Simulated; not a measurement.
# Be₂− (doublet): wave-function methods side by side at distance Be1–Be2 = 4.859 Å, aug-cc-pVDZ

How much of the correlation energy of Be₂− (doublet) does each wave-function method recover here?

Program: an electronic-structure code, Gaussian basis. Level of theory: aug-cc-pVDZ, core rule «outside noble gas», up to 2 orbitals frozen. These are calculated values, not measurements.

Plan: UHF; CCSD(T) on ROHF; CCSD(T) on UHF; BCCD(T) on ROHF; CISD; CCSDT(Q) on ROHF; CCSDT(Q) on UHF; CASSCF and MRCISD+Q, 3 electrons in 3 orbitals; CASSCF and NEVPT2, 3 electrons in 3 orbitals; CASSCF and MRCISD+Q, 5 electrons in 8 orbitals; CASSCF and MRCISD+Q(relaxed), 5 electrons in 8 orbitals; CASSCF and NEVPT2, 5 electrons in 8 orbitals; Full CI.

10 further runs of the same task are left out: 7 that didn't finish, 3 set aside as unsound or not needed.

### Step 1. The geometry

The geometry derives from a PBE0/def2-TZVPD stationary point (not a proven minimum). One bond is set to the value named and the two fragments are kept rigid.

2 atoms, charge -1, spin multiplicity 2.

Atoms are counted from 1 here; the program's logs count them from 0.

No contacts short enough for the rule that draws bonds.

In the tables R marks a restricted open-shell determinant and U an unrestricted one; 'pair' is the active space of 3 electrons in 3 orbitals; 'valence' is the active space of 5 electrons in 8 orbitals; energies count from the table's Hartree-Fock row.

### Step 2. UHF

Input file in.yaml:

```yaml
crystal:
  periodic: [false, false, false]
  atoms:
    - {symbol: Be, position_ang: [0.000000, 0.000000, 0.000000]}
    - {symbol: Be, position_ang: [0.000000, 0.000000, 4.859000]}
basis:
  gaussian: {orbitals: aug-cc-pVDZ}
total_charge: -1
magnetization: {spin_polarized: true, initial_magnetization: 1}
hamiltonian: {xc: hf}
output: {orbitals: {seedname: orbitals}}
```

Launch:

```console
> dft run in.yaml --threads 1 --pin off --events-out ev --progress --plain --max-ram 2393MiB
```

Output:

```text
Functional definition: HF
  name "HF"
  cite "Fock, Z. Phys. 61, 126 (1930) doi:10.1007/BF01340294"
  parent pbe
  exchange = exact_x
  correlation = 0
380 factors; their error is unknown
mean field evaluation 1: about -792.2864 eV, gradient 2.4e0 eV
mean field evaluation 2: about -792.4710 eV, gradient 8.4e-1 eV
mean field evaluation 4: about -792.5078 eV, gradient 2.9e-1 eV
mean field evaluation 8: about -792.5010 eV, gradient 7.1e-2 eV
mean field evaluation 16: about -792.5175 eV, gradient 1.4e-1 eV
mean field evaluation 32: about -792.5901 eV, gradient 2.7e-5 eV
mean field evaluation 64: about -792.6745 eV, gradient 1.5e-1 eV
mean field evaluation 96: about -792.5671 eV, gradient 1.5e0 eV
mean field evaluation 128: about -792.5357 eV, gradient 4.2e-2 eV
mean field evaluation 160: about -792.6339 eV, gradient 4.6e-1 eV
mean field evaluation 192: about -792.6747 eV, gradient 3.0e-2 eV
mean field evaluation 224: about -792.6685 eV, gradient 5.4e-2 eV
mean field evaluation 256: about -792.6686 eV, gradient 5.4e-2 eV
mean field evaluation 288: about -792.6763 eV, gradient 4.4e-2 eV
mean field evaluation 320: about -792.5940 eV, gradient 5.2e-2 eV
mean field evaluation 352: about -792.6616 eV, gradient 4.7e-2 eV
mean field evaluation 384: about -792.5078 eV, gradient 2.9e-1 eV
mean field -792.67891951 eV, -29.1304129951 hartree, gradient 3.2e-6 eV, S^2 0.980707; 13 other end points of the search recorded, 0 dependent functions left out
reference -792.67891951 eV, -29.1304129951 hartree; 5, 4 occupied and 41, 42 virtual orbitals, 380 factors
Total energy: -792.67891951 eV, -29.1304129951 hartree
```

Run time: 1.1 s. Hardware: 1 thread of Arm Neoverse V2, shared host.

From the report: ⟨S²⟩ of the determinant 0.981 (pure doublet: 0.75).

### Step 3. CCSD(T) on ROHF

Input file in.yaml:

```yaml
crystal:
  periodic: [false, false, false]
  atoms:
    - {symbol: Be, position_ang: [0.000000, 0.000000, 0.000000]}
    - {symbol: Be, position_ang: [0.000000, 0.000000, 4.859000]}
basis:
  gaussian: {orbitals: aug-cc-pVDZ}
total_charge: -1
magnetization: {spin_polarized: false, initial_magnetization: 1}
correlation: {method: ccsd_t, electrons: outside_noble_gas}
output: {forces: true}
```

Launched as before.

Output, shortened:

```text
Functional definition: HF
  name "HF"
  cite "Fock, Z. Phys. 61, 126 (1930) doi:10.1007/BF01340294"
  parent pbe
[...]
420 factors; integrals over basis functions are off by at most 6.3e-4 eV
[...]
mean field -792.65239204 eV, -29.1294381283 hartree, gradient 2.2e-7 eV, S^2 0.750000; 24 other end points of the search recorded, 0 dependent functions left out
[...]
determinant -792.65239204 eV, -29.1294381283 hartree, with singles and doubles -795.27947841 eV, -29.2259817717 hartree
determinant -792.53254441 eV, -29.1250338092 hartree, with singles and doubles -795.23984454 eV, -29.2245252538 hartree
determinant -792.49914390 eV, -29.1238063632 hartree, with singles and doubles -795.02991341 eV, -29.2168104273 hartree
determinant -792.27483264 eV, -29.1155630765 hartree, with singles and doubles -794.86158743 eV, -29.2106245614 hartree
[...]
determinant -792.27483264 eV, -29.1155630765 hartree, with singles and doubles -794.85987791 eV, -29.2105617377 hartree
[...]
2 core orbitals not correlated: weight in the atoms' cores, before any rotation towards them, 1.000 or more for the frozen orbitals, at most 0.000 for the correlated occupied ones
reference -792.65239204 eV, -29.1294381283 hartree; 3, 2 occupied and 41, 42 virtual orbitals, 420 factors
second order -1.57487438 eV of doubles, -0.00434373 eV of singles
cycle   1  -2.59187872 eV  change   -1.4e-6 eV  update   3.2e-6
[...]
cycle   8  -2.59188237 eV  change   -9.0e-9 eV  update   4.8e-8
perturbative correction -0.04467981 eV, -0.0016419528 hartree
[...]
Total energy: -795.28895422 eV, -29.2263300014 hartree
Atom 0 at     0.000000     0.000000     0.000000 Å, force     0.000000     0.000000     0.077515 eV/Å
Atom 1 at     0.000000     0.000000     4.859000 Å, force     0.000000    -0.000000    -0.077515 eV/Å
Dipole moment:    -0.000000     0.000000    -0.000000 e Å
```

It took 7 s on 1 thread of Arm Neoverse V2, shared host.

From the report: correlation -2.6366 eV; T1 0.051; largest double amplitude 0.07.

### Step 4. CCSD(T) on UHF

Edit in.yaml of step 3 so:

```diff
@@ -8,3 +8,3 @@
 total_charge: -1
-magnetization: {spin_polarized: false, initial_magnetization: 1}
+magnetization: {spin_polarized: true, initial_magnetization: 1}
 correlation: {method: ccsd_t, electrons: outside_noble_gas}
```

Launched as before.

Output, shortened:

```text
Functional definition: HF
  name "HF"
  cite "Fock, Z. Phys. 61, 126 (1930) doi:10.1007/BF01340294"
  parent pbe
[...]
420 factors; integrals over basis functions are off by at most 6.3e-4 eV
[...]
mean field -792.67891584 eV, -29.1304128599 hartree, gradient 1.7e-6 eV, S^2 0.980679; 33 other end points of the search recorded, 0 dependent functions left out
determinant -792.67891584 eV, -29.1304128599 hartree, with singles and doubles -795.26693779 eV, -29.2255209125 hartree
determinant -792.67855124 eV, -29.1303994612 hartree, with singles and doubles -795.26758158 eV, -29.2255445713 hartree
determinant -792.67842996 eV, -29.1303950043 hartree, with singles and doubles -795.26867887 eV, -29.2255848961 hartree
determinant -792.59464387 eV, -29.1273159224 hartree, with singles and doubles -795.22206381 eV, -29.2238718240 hartree
[...]
determinant -792.29866790 eV, -29.1164390061 hartree, with singles and doubles -794.85941511 eV, -29.2105447303 hartree
2 core orbitals not correlated: weight in the atoms' cores, before any rotation towards them, 1.000 or more for the frozen orbitals, at most 0.000 for the correlated occupied ones
reference -792.67842996 eV, -29.1303950043 hartree; 3, 2 occupied and 41, 42 virtual orbitals, 420 factors
second order -1.41365002 eV of doubles, -0.00000000 eV of singles
cycle   1  -2.56504818 eV  change    2.1e-6 eV  update   3.4e-6
[...]
cycle   4  -2.56504545 eV  change   -8.6e-7 eV  update   5.3e-7
perturbative correction -0.04557863 eV, -0.0016749837 hartree
[...]
Total energy: -795.28905403 eV, -29.2263336694 hartree
Atom 0 at     0.000000     0.000000     0.000000 Å, force    -0.000000     0.000000     0.077808 eV/Å
Atom 1 at     0.000000     0.000000     4.859000 Å, force     0.000000     0.000000    -0.077808 eV/Å
Dipole moment:    -0.000000     0.000000     0.000000 e Å
```

Run time: 17 s. Hardware: 1 thread of Arm Neoverse V2, shared host.

From the report: ⟨S²⟩ of the determinant 0.963 (pure doublet: 0.75); correlation -2.6106 eV; T1 0.096; largest double amplitude 0.08.

### Step 5. BCCD(T) on ROHF

Input file in.yaml:

```yaml
crystal:
  periodic: [false, false, false]
  atoms:
    - {symbol: Be, position_ang: [0.000000, 0.000000, 0.000000]}
    - {symbol: Be, position_ang: [0.000000, 0.000000, 4.859000]}
basis:
  gaussian: {orbitals: aug-cc-pVDZ}
total_charge: -1
magnetization: {spin_polarized: false, initial_magnetization: 1}
correlation: {method: bccd_t, electrons: outside_noble_gas}
```

The command is unchanged.

Output, shortened:

```text
Functional definition: HF
  name "HF"
  cite "Fock, Z. Phys. 61, 126 (1930) doi:10.1007/BF01340294"
  parent pbe
[...]
420 factors; integrals over basis functions are off by at most 6.3e-4 eV
[...]
mean field -792.65239204 eV, -29.1294381283 hartree, gradient 2.2e-7 eV, S^2 0.750000; 24 other end points of the search recorded, 0 dependent functions left out
[...]
determinant -792.65239204 eV, -29.1294381283 hartree, with singles and doubles -795.27947841 eV, -29.2259817717 hartree
determinant -792.53254441 eV, -29.1250338092 hartree, with singles and doubles -795.23984454 eV, -29.2245252538 hartree
determinant -792.49914390 eV, -29.1238063632 hartree, with singles and doubles -795.02991341 eV, -29.2168104273 hartree
determinant -792.27483264 eV, -29.1155630765 hartree, with singles and doubles -794.86158743 eV, -29.2106245614 hartree
[...]
determinant -792.65239204 eV, -29.1294381283 hartree, with singles and doubles -795.24426936 eV, -29.2246878632 hartree
determinant -792.53254441 eV, -29.1250338092 hartree, with singles and doubles -795.20658926 eV, -29.2233031449 hartree
determinant -792.49914390 eV, -29.1238063632 hartree, with singles and doubles -795.00664720 eV, -29.2159554097 hartree
determinant -792.27483264 eV, -29.1155630765 hartree, with singles and doubles -794.85987791 eV, -29.2105617377 hartree
[...]
2 core orbitals not correlated: weight in the atoms' cores, before any rotation towards them, 1.000 or more for the frozen orbitals, at most 0.000 for the correlated occupied ones
reference -792.65239204 eV, -29.1294381283 hartree; 3, 2 occupied and 41, 42 virtual orbitals, 420 factors
second order -1.57487438 eV of doubles, -0.00434373 eV of singles
cycle   1  -2.59542413 eV  change   -3.5e-3 eV  update   1.1e-2
[...]
cycle  10  -2.58462020 eV  change   -1.4e-6 eV  update   5.7e-6
perturbative correction -0.05172238 eV, -0.0019007624 hartree
Total energy: -795.28873462 eV, -29.2263219311 hartree
```

It took 6 s on 1 thread of Arm Neoverse V2, shared host.

From the report: correlation -2.6363 eV; largest double amplitude 0.07.

### Step 6. CISD

Edit in.yaml of step 5 so:

```diff
@@ -9,2 +9,2 @@
 magnetization: {spin_polarized: false, initial_magnetization: 1}
-correlation: {method: bccd_t, electrons: outside_noble_gas}
+correlation: {active_space: {ras: {orbitals: [2, 1, 41], electrons: 5, max_holes: 2, max_particles: 2}, fixed_orbitals: true}}
```

The command is unchanged.

Output, shortened:

```text
Functional definition: HF
  name "HF"
  cite "Fock, Z. Phys. 61, 126 (1930) doi:10.1007/BF01340294"
  parent pbe
[...]
420 factors; integrals over basis functions are off by at most 6.3e-4 eV
[...]
mean field -792.65239204 eV, -29.1294381283 hartree, gradient 2.2e-7 eV, S^2 0.750000; 23 other end points of the search recorded, 0 dependent functions left out
reference -792.65239204 eV, -29.1294381283 hartree; 5, 4 occupied and 41, 42 virtual orbitals, 420 factors
state -795.03095223 eV, -29.2168486032 hartree
Total energy: -795.03095223 eV, -29.2168486032 hartree
```

Wall time 1.8 s (1 thread of Arm Neoverse V2, shared host).

From the report: 2,730 determinants.

### Step 7. CCSDT(Q) on ROHF

Edit in.yaml of step 6 so:

```diff
@@ -9,2 +9,2 @@
 magnetization: {spin_polarized: false, initial_magnetization: 1}
-correlation: {active_space: {ras: {orbitals: [2, 1, 41], electrons: 5, max_holes: 2, max_particles: 2}, fixed_orbitals: true}}
+correlation: {method: ccsdt_q, electrons: outside_noble_gas}
```

Same command.

Output, shortened:

```text
Functional definition: HF
  name "HF"
  cite "Fock, Z. Phys. 61, 126 (1930) doi:10.1007/BF01340294"
  parent pbe
[...]
768 factors; integrals over basis functions are off by at most 1.2e-7 eV
[...]
mean field -792.65239716 eV, -29.1294383164 hartree, gradient 5.8e-8 eV, S^2 0.750000; 24 other end points of the search recorded, 0 dependent functions left out
[...]
determinant -792.65239716 eV, -29.1294383164 hartree, with singles and doubles -795.27959794 eV, -29.2259861643 hartree
determinant -792.53255580 eV, -29.1250342277 hartree, with singles and doubles -795.23995277 eV, -29.2245292311 hartree
determinant -792.49914452 eV, -29.1238063859 hartree, with singles and doubles -795.03003476 eV, -29.2168148866 hartree
determinant -792.27483705 eV, -29.1155632386 hartree, with singles and doubles -794.86170708 eV, -29.2106289584 hartree
[...]
determinant -792.65239716 eV, -29.1294383164 hartree, with singles and doubles -795.24437646 eV, -29.2246917991 hartree
determinant -792.53255580 eV, -29.1250342277 hartree, with singles and doubles -795.20669043 eV, -29.2233068629 hartree
determinant -792.49914452 eV, -29.1238063859 hartree, with singles and doubles -795.00676299 eV, -29.2159596648 hartree
determinant -792.27483705 eV, -29.1155632386 hartree, with singles and doubles -794.85998819 eV, -29.2105657904 hartree
2 core orbitals not correlated: weight in the atoms' cores, before any rotation towards them, 1.000 or more for the frozen orbitals, at most 0.000 for the correlated occupied ones
reference -792.65239716 eV, -29.1294383164 hartree; 3, 2 occupied and 41, 42 virtual orbitals, 768 factors
second order -1.57495753 eV of doubles, -0.00434382 eV of singles
cycle   1  -2.10814079 eV  change   -5.3e-1 eV  update   1.2e-1
[...]
cycle  20  -2.66064950 eV  change   -2.9e-7 eV  update   2.3e-7
perturbative correction -0.00143147 eV, -0.0000526055 hartree
Total energy: -795.31447812 eV, -29.2272679875 hartree
```

Run time: 19 s. Hardware: 1 thread of Arm Neoverse V2, shared host; peak memory 0.25 GiB.

From the report: correlation -2.6621 eV; T1 0.054; largest double amplitude 0.08.

### Step 8. CCSDT(Q) on UHF

Edit in.yaml of step 7 so:

```diff
@@ -8,3 +8,3 @@
 total_charge: -1
-magnetization: {spin_polarized: false, initial_magnetization: 1}
+magnetization: {spin_polarized: true, initial_magnetization: 1}
 correlation: {method: ccsdt_q, electrons: outside_noble_gas}
```

Same command.

Output, shortened:

```text
Functional definition: HF
  name "HF"
  cite "Fock, Z. Phys. 61, 126 (1930) doi:10.1007/BF01340294"
  parent pbe
[...]
768 factors; integrals over basis functions are off by at most 1.2e-7 eV
[...]
mean field -792.67893460 eV, -29.1304135496 hartree, gradient 1.9e-6 eV, S^2 0.980789; 31 other end points of the search recorded, 0 dependent functions left out
determinant -792.67893460 eV, -29.1304135496 hartree, with singles and doubles -795.26752004 eV, -29.2255423099 hartree
determinant -792.67844773 eV, -29.1303956575 hartree, with singles and doubles -795.26900749 eV, -29.2255969727 hartree
determinant -792.59466824 eV, -29.1273168178 hartree, with singles and doubles -795.22515742 eV, -29.2239855121 hartree
determinant -792.58955501 eV, -29.1271289103 hartree, with singles and doubles -795.23830809 eV, -29.2244687905 hartree
[...]
determinant -792.58955501 eV, -29.1271289103 hartree, with singles and doubles -795.20434236 eV, -29.2232205728 hartree
determinant -792.52371590 eV, -29.1247093674 hartree, with singles and doubles -795.00649097 eV, -29.2159496685 hartree
determinant -792.52334576 eV, -29.1246957651 hartree, with singles and doubles -795.00658313 eV, -29.2159530551 hartree
determinant -792.29868577 eV, -29.1164396627 hartree, with singles and doubles -794.85952437 eV, -29.2105487456 hartree
2 core orbitals not correlated: weight in the atoms' cores, before any rotation towards them, 1.000 or more for the frozen orbitals, at most 0.000 for the correlated occupied ones
reference -792.67844773 eV, -29.1303956575 hartree; 3, 2 occupied and 41, 42 virtual orbitals, 768 factors
second order -1.41364988 eV of doubles, -0.00000000 eV of singles
cycle   1  -1.90898924 eV  change   -5.0e-1 eV  update   1.2e-1
[...]
cycle  22  -2.63451165 eV  change   -1.6e-7 eV  update   4.8e-7
perturbative correction -0.00147573 eV, -0.0000542320 hartree
Total energy: -795.31443511 eV, -29.2272664069 hartree
```

Run time: 33 s. Hardware: 1 thread of Arm Neoverse V2, shared host.

From the report: ⟨S²⟩ of the determinant 0.963 (pure doublet: 0.75); correlation -2.6360 eV; T1 0.097; largest double amplitude 0.08.

### Step 9. CASSCF and MRCISD+Q, 3 electrons in 3 orbitals

Input file in.yaml:

```yaml
crystal:
  periodic: [false, false, false]
  atoms:
    - {symbol: Be, position_ang: [0.000000, 0.000000, 0.000000]}
    - {symbol: Be, position_ang: [0.000000, 0.000000, 4.859000]}
basis:
  gaussian: {orbitals: aug-cc-pVDZ}
total_charge: -1
magnetization: {spin_polarized: false, initial_magnetization: 1}
correlation: {method: fic_mrcisd_q, electrons: outside_noble_gas, active_space: {window: {electrons: 3, orbitals: 3}}}
```

The command is unchanged.

Output, shortened:

```text
Functional definition: HF
  name "HF"
  cite "Fock, Z. Phys. 61, 126 (1930) doi:10.1007/BF01340294"
  parent pbe
[...]
420 factors; integrals over basis functions are off by at most 6.3e-4 eV
[...]
mean field -792.65239204 eV, -29.1294381283 hartree, gradient 2.1e-6 eV, S^2 0.750000; 23 other end points of the search recorded, 0 dependent functions left out
reference -792.65239204 eV, -29.1294381283 hartree; 5, 4 occupied and 41, 42 virtual orbitals, 420 factors
state -793.12610209 eV, -29.1468466515 hartree
contracted CI cycle   1: correlation 0.00000000 eV, 0.0000000000 hartree, residual 5.86e0 eV
contracted CI cycle   2: correlation -1.73495738 eV, -0.0637585076 hartree, residual 2.04e0 eV
contracted CI cycle   3: correlation -1.93770858 eV, -0.0712094768 hartree, residual 6.39e-1 eV
contracted CI cycle   4: correlation -1.95542141 eV, -0.0718604112 hartree, residual 2.47e-1 eV
contracted CI cycle   5: correlation -1.95843952 eV, -0.0719713249 hartree, residual 9.49e-2 eV
contracted CI cycle   6: correlation -1.95885942 eV, -0.0719867559 hartree, residual 3.52e-2 eV
contracted CI cycle   7: correlation -1.95890763 eV, -0.0719885276 hartree, residual 1.50e-2 eV
contracted CI cycle   8: correlation -1.95891729 eV, -0.0719888826 hartree, residual 5.66e-3 eV
contracted CI cycle   9: correlation -1.95891900 eV, -0.0719889454 hartree, residual 2.97e-3 eV
contracted CI cycle  10: correlation -1.95891943 eV, -0.0719889614 hartree, residual 1.35e-3 eV
contracted CI cycle  11: correlation -1.95891952 eV, -0.0719889645 hartree, residual 6.88e-4 eV
contracted CI cycle  12: correlation -1.95891954 eV, -0.0719889653 hartree, residual 3.07e-4 eV
state -793.12610209 eV, -29.1468466515 hartree; corrected -795.39250702 eV, -29.2301354966 hartree
Total energy: -795.39250702 eV, -29.2301354966 hartree
```

It took 3.9 s on 1 thread of Arm Neoverse V2, shared host.

From the report: 4 determinants; active occupations 1.89, 1.00, 0.11.

### Step 10. CASSCF and NEVPT2, 3 electrons in 3 orbitals

Edit in.yaml of step 9 so:

```diff
@@ -9,2 +9,2 @@
 magnetization: {spin_polarized: false, initial_magnetization: 1}
-correlation: {method: fic_mrcisd_q, electrons: outside_noble_gas, active_space: {window: {electrons: 3, orbitals: 3}}}
+correlation: {method: sc_nevpt2, electrons: outside_noble_gas, active_space: {window: {electrons: 3, orbitals: 3}}}
```

Launched as before.

Output, shortened:

```text
Functional definition: HF
  name "HF"
  cite "Fock, Z. Phys. 61, 126 (1930) doi:10.1007/BF01340294"
  parent pbe
[...]
420 factors; integrals over basis functions are off by at most 6.3e-4 eV
[...]
mean field -792.65239204 eV, -29.1294381283 hartree, gradient 2.1e-6 eV, S^2 0.750000; 23 other end points of the search recorded, 0 dependent functions left out
reference -792.65239204 eV, -29.1294381283 hartree; 5, 4 occupied and 41, 42 virtual orbitals, 420 factors
state -793.12610209 eV, -29.1468466515 hartree
state -793.12610209 eV, -29.1468466515 hartree; corrected -794.27494909 eV, -29.1890660000 hartree
Total energy: -794.27494909 eV, -29.1890660000 hartree
```

Run time: 3.7 s. Hardware: 1 thread of Arm Neoverse V2, shared host.

From the report: 4 determinants; active occupations 1.89, 1.00, 0.11.

(Part 1 of 2 ends here.)
